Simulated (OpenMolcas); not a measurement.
# Pm³⁺ among point charges: CASSCF levels and susceptibility, part 2 of 2

How does a field of 8 point charges split the states of Pm³⁺, and what χT follows?

OpenMolcas 26.06; ANO-RCC-VDZP, DKH2, active space 4 electrons in 7 orbitals (4f), orbitals: highest spin of each parity. Surroundings: 8 point charges of -2 e arranged as a square antiprism (D4d), 2.97 Å from the ion, with a polar angle of 54.4° against the regular 57.3°. The steps go on from the part before.

### Step 6. RASSI: spin-orbit coupling between the states

The input, a.inp:

```
&RASSI
NrOfJobIphs=3 32 106 31
1 2 3 4 5 6 7 8 9 10 11 12 13 14 15 16 17 18 19 20 21 22 23 24 25 26 27
28 29 30 31 32
1 2 3 4 5 6 7 8 9 10 11 12 13 14 15 16 17 18 19 20 21 22 23 24 25 26 27
28 29 30 31 32 33 34 35 36 37 38 39 40 41 42 43 44 45 46 47 48 49 50 51
52 53 54 55 56 57 58 59 60 61 62 63 64 65 66 67 68 69 70 71 72 73 74 75
76 77 78 79 80 81 82 83 84 85 86 87 88 89 90 91 92 93 94 95 96 97 98 99
100 101 102 103 104 105 106
1 2 3 4 5 6 7 8 9 10 11 12 13 14 15 16 17 18 19 20 21 22 23 24 25 26 27
28 29 30 31
IphNames
JOB001
JOB002
JOB003
EJob
SpinOrbit
DIPRint=1.0
SOCoupling=1000.0
Subsets=2
Property=9
'ANGMOM' 1 'ANGMOM' 2 'ANGMOM' 3 'MLTPL  1' 1 'MLTPL  1' 2 'MLTPL  1' 3
'AMFI' 1 'AMFI' 2 'AMFI' 3
SOProperty=3
'ANGMOM' 1 'ANGMOM' 2 'ANGMOM' 3
```

The program printed:

```text
SPIN-FREE ENERGIES:
  (Shifted by EMIN (a.u.) =     -10019.4510522453)

 SF State       Relative EMIN(au)   Rel lowest level(eV)    D:o, cm**(-1)      L_eff

     1             0.0000000000        0.0000000000              0.0000         6.0
     2             0.0000712334        0.0019383597             15.6339         6.0
     3             0.0000712334        0.0019383597             15.6339         6.0
     4             0.0001155886        0.0031453265             25.3688         6.0
     5             0.0001155886        0.0031453265             25.3688         6.0
     6             0.0002492941        0.0067836370             54.7137         6.0
     7             0.0002492941        0.0067836370             54.7137         6.0
     8             0.0004145947        0.0112816975             90.9930         6.0
     9             0.0004145947        0.0112816975             90.9930         6.0
    10             0.0004401474        0.0119770203             96.6012         6.0
    11             0.0004401474        0.0119770203             96.6012         6.0
    12             0.0005261174        0.0143163831            115.4694         6.0
    13             0.0005262202        0.0143191817            115.4920         6.0
    14             0.0692533052        1.8844784365          15199.3436         3.0
    15             0.0692611560        1.8846920686          15201.0667         3.0
    16             0.0692611560        1.8846920686          15201.0667         3.0
    17             0.0694175605        1.8889480502          15235.3935         3.0
    18             0.0694175605        1.8889480502          15235.3935         3.0
    19             0.0694378307        1.8894996309          15239.8423         0.0
    20             0.0697551258        1.8981336717          15309.4805         3.0
    21             0.0697551258        1.8981336717          15309.4805         3.0
    33             0.0827588999        2.2519843911          18163.4791         7.0
    34             0.0827588999        2.2519843911          18163.4791         7.0
    35             0.0827770103        2.2524771991          18167.4538         7.0
    36             0.0827772203        2.2524829142          18167.4999         7.0
    37             0.0827806853        2.2525772025          18168.2604         7.0
    38             0.0827806853        2.2525772025          18168.2604         7.0
    39             0.0828132728        2.2534639523          18175.4125         7.0
    40             0.0828132728        2.2534639523          18175.4125         7.0
    41             0.0828501890        2.2544684940          18183.5147         7.0
    42             0.0828501890        2.2544684940          18183.5147         7.0
    43             0.0828696677        2.2549985360          18187.7898         7.0
    44             0.0828696677        2.2549985360          18187.7898         7.0
    45             0.0828761266        2.2551742927          18189.2073         7.0
    46             0.0828761266        2.2551742927          18189.2073         7.0
    47             0.0828852669        2.2554230130          18191.2134         7.0
    48             0.1054557605        2.8695974318          23144.8642         5.0
    49             0.1055659442        2.8725956822          23169.0467         5.0
    50             0.1055659442        2.8725956822          23169.0467         5.0
    51             0.1056088375        2.8737628681          23178.4607         5.0
Eigenvalues of complex Hamiltonian:
   -----------------------------------
  (Shifted by EMIN (a.u.) =     -10019.4510522453)

 SO State       Relative EMIN(au)   Rel lowest level(eV)    D:o, cm**(-1)     J-value

     1            -0.0197787403        0.0000000000              0.0000         4.0
     2            -0.0196839309        0.0025798953             20.8083         3.9
     3            -0.0196839309        0.0025798953             20.8083         3.9
     4            -0.0196482335        0.0035512693             28.6429         1.6
     5            -0.0196482154        0.0035517631             28.6469         1.6
     6            -0.0194870484        0.0079373407             64.0190         3.5
     7            -0.0194870484        0.0079373410             64.0190         3.5
     8            -0.0194113774        0.0099964530             80.6268         2.9
     9            -0.0194113774        0.0099964530             80.6268         2.9
    10            -0.0124930572        0.1982535374           1599.0226         5.0
    11            -0.0124681274        0.1989319097           1604.4941         4.9
    12            -0.0124681274        0.1989319097           1604.4941         4.9
    13            -0.0124331091        0.1998848066           1612.1797         1.8
    14            -0.0124331091        0.1998848066           1612.1797         1.8
    15            -0.0124040769        0.2006748137           1618.5515         4.6
    16            -0.0124040769        0.2006748142           1618.5515         4.6
    17            -0.0123273567        0.2027624756           1635.3897         4.1
    18            -0.0123273567        0.2027624756           1635.3897         4.1
    19            -0.0122931279        0.2036938892           1642.9020         3.3
    20            -0.0122930682        0.2036955142           1642.9151         3.3
    21            -0.0045000935        0.4157531590           3353.2754         6.0
    22            -0.0044837649        0.4161974838           3356.8591         5.9
    23            -0.0044837649        0.4161974838           3356.8591         5.9
    24            -0.0044537027        0.4170155163           3363.4570         2.0
    25            -0.0044537027        0.4170155163           3363.4570         2.0
    26            -0.0044386813        0.4174242689           3366.7538         5.7
    27            -0.0044386813        0.4174242692           3366.7538         5.7
    28            -0.0043771871        0.4190976110           3380.2502         5.3
    29            -0.0043771871        0.4190976110           3380.2502         5.3
    30            -0.0043228147        0.4205771610           3392.1836         4.6
    31            -0.0043227615        0.4205786091           3392.1953         4.6
    32            -0.0043202956        0.4206457076           3392.7364         3.7
    33            -0.0043202956        0.4206457076           3392.7364         3.7
    34             0.0040036475        0.6471517384           5219.6308         7.0
    35             0.0040245614        0.6477208363           5224.2209         6.9
    36             0.0040245614        0.6477208363           5224.2209         6.9
    37             0.0040501477        0.6484170736           5229.8364         2.2
    38             0.0040501477        0.6484170736           5229.8364         2.2
    39             0.0040815591        0.6492718225           5236.7304         6.7
    40             0.0040815591        0.6492718229           5236.7304         6.7
    41             0.0041581722        0.6513565707           5253.5450         6.4
Weights of the five most important spin-orbit-free states for each spin-orbit state.

 SO State  Total energy (au)           Spin-free states, spin, and weights
 -------------------------------------------------------------------------------------------------------
    1        -0.019779       1 2.0  0.3119    2 2.0  0.2404    3 2.0  0.2404    6 2.0  0.0938    7 2.0  0.0938
    2        -0.019684       2 2.0  0.2098    1 2.0  0.1726    6 2.0  0.1505    7 2.0  0.1505    3 2.0  0.1350
    3        -0.019684       3 2.0  0.2098    1 2.0  0.1726    6 2.0  0.1505    7 2.0  0.1505    2 2.0  0.1350
    4        -0.019648       5 2.0  0.3476    4 2.0  0.3476    8 2.0  0.1082    9 2.0  0.1082   12 2.0  0.0564
    5        -0.019648       4 2.0  0.3476    5 2.0  0.3476    9 2.0  0.1080    8 2.0  0.1080   13 2.0  0.0564
    6        -0.019487       6 2.0  0.2372   10 2.0  0.1705   11 2.0  0.1705   12 2.0  0.1372   13 2.0  0.1372
    7        -0.019487       7 2.0  0.2372   10 2.0  0.1705   11 2.0  0.1705   12 2.0  0.1372   13 2.0  0.1372
    8        -0.019411       8 2.0  0.2267    9 2.0  0.2267   12 2.0  0.1629   13 2.0  0.1629   10 2.0  0.0745
    9        -0.019411       9 2.0  0.2267    8 2.0  0.2267   12 2.0  0.1629   13 2.0  0.1629   11 2.0  0.0745
   10        -0.012493       6 2.0  0.3016    7 2.0  0.3016    2 2.0  0.1928    3 2.0  0.1928   50 1.0  0.0053
   11        -0.012468       1 2.0  0.2617   11 2.0  0.1817   10 2.0  0.1817    2 2.0  0.1333    3 2.0  0.1288
   12        -0.012468       1 2.0  0.2617   10 2.0  0.1817   11 2.0  0.1817    3 2.0  0.1333    2 2.0  0.1288
```

These steps: 78 s of run time, 1 thread of Arm Neoverse V1, shared host.

Spin-free states:

| state | degeneracy | E (cm-1) | free-ion L (%) |
| --- | --- | --- | --- |
| quintet | 1 | 0 | I (100) |
| quintet | 2 | 16 | I (100) |
| quintet | 2 | 25 | I (100) |
| quintet | 2 | 55 | I (100) |
| quintet | 2 | 91 | I (100) |
| quintet | 2 | 97 | I (100) |
| quintet | 2 | 115 | I (100) |
| quintet | 1 | 15199 | F (100) |
| quintet | 2 | 15201 | F (100) |
| quintet | 2 | 15235 | F (100) |
| quintet | 1 | 15240 | S (100) |
| quintet | 2 | 15309 | F (100) |
| triplet | 2 | 18163 | K (100) |
| triplet | 2 | 18167 | K (100) |
| triplet | 2 | 18168 | K (100) |
| triplet | 2 | 18175 | K (100) |
| triplet | 2 | 18184 | K (100) |
| triplet | 2 | 18188 | K (100) |
| triplet | 2 | 18189 | K (100) |
| triplet | 1 | 18191 | K (100) |
| triplet | 1 | 23145 | H (100) |
| triplet | 2 | 23169 | H (100) |
| triplet | 2 | 23178 | H (100) |
| triplet | 2 | 23230 | H (100) |

With spin-orbit coupling:

```tsv
E (cm-1)	Degeneracy	2S+1	J	abs mJ (%)	g
0.0	1	5	4.00	0 (100)	
20.8	2	5	4.00	1 (100)	0.00 0.00 1.29
28.6	2	5	4.00	4 (100)	0.00 0.00 4.77
64.0	2	5	4.00	2 (100)	0.00 0.00 2.50
80.6	2	5	4.00	3 (100)	0.00 0.00 3.63
1599	1	5	5.00	0 (100)	
1604	2	5	5.00	1 (100)	0.00 0.00 1.79
1612	2	5	5.00	5 (100)	0.00 0.00 8.96
1619	2	5	5.00	2 (100)	0.00 0.00 3.61
1635	2	5	5.00	3 (100)	0.00 0.00 5.46
1643	2	5	5.00	4 (100)	0.00 0.00 7.25
3353	1	5	6.00	0 (100)	
3357	2	5	6.00	1 (100)	0.00 0.00 2.13
3363	2	5	6.00	6 (100)	0.00 0.00 12.81
3367	2	5	6.00	2 (100)	0.00 0.00 4.27
3380	2	5	6.00	3 (100)	0.00 0.00 6.44
3392	2	5	6.00	4 (100)	0.00 0.00 8.61
3393	2	5	6.00	5 (100)	0.00 0.00 10.74
5220	1	5	7.00	0 (100)	
5224	2	5	7.00	1 (100)	0.00 0.00 2.33
5230	2	5	7.00	7 (100)	0.00 0.00 16.45
5237	2	5	7.00	2 (100)	0.00 0.00 4.68
5254	2	5	7.00	3 (100)	0.00 0.00 7.04
5266	2	5	7.00	6 (100)	0.00 0.00 14.14
```

The table of states holds 24 of 91 computed; the rest, higher up, is left out. Principal g values are given for doublets only; a zero marks a field direction without first-order Zeeman splitting.

Powder χT (cm³ K/mol): 0.12 at 2 K, 0.30 at 5 K, 0.54 at 10 K, 0.75 at 20 K, 0.88 at 50 K, 0.93 at 100 K, 0.95 at 150 K, 0.97 at 200 K, 0.98 at 250 K, 1.00 at 300 K.

Stevens parameters of the J = 4 multiplet, 81 cm⁻¹ wide (cm⁻¹): B20 = 3.611e-01, B40 = -3.012e-02, B60 = 1.388e-04.

### Step 7. What came out

What follows sums up all 2 parts.

```
                                            quantity                                value
                                              method                               CASSCF
                              spin-free ground state  quintet, 1-fold in its orbital part
first state of the same spin within the active space                 quintet at 15.6 cm⁻¹
                                        lowest level                               1-fold
                                          next level                            20.8 cm⁻¹
                                         χT at 300 K                       1.00 cm³ K/mol
                           effective moment at 300 K                              2.83 μB
```

In words: The spin-free ground state (quintet) comes to 100 % from free-ion I terms and keeps the highest spin of the shell. The triplets, singlets rest on orbitals optimised for another spin in at least one step, which raises them against the optimised states. Not all states of the active space went into the spin-orbit step. High states of lower spin are left out of the spin-orbit mixing, and CASSCF puts spin-flip levels too high. Point charges carry no covalency, so the field is a model and not that of real ligands.
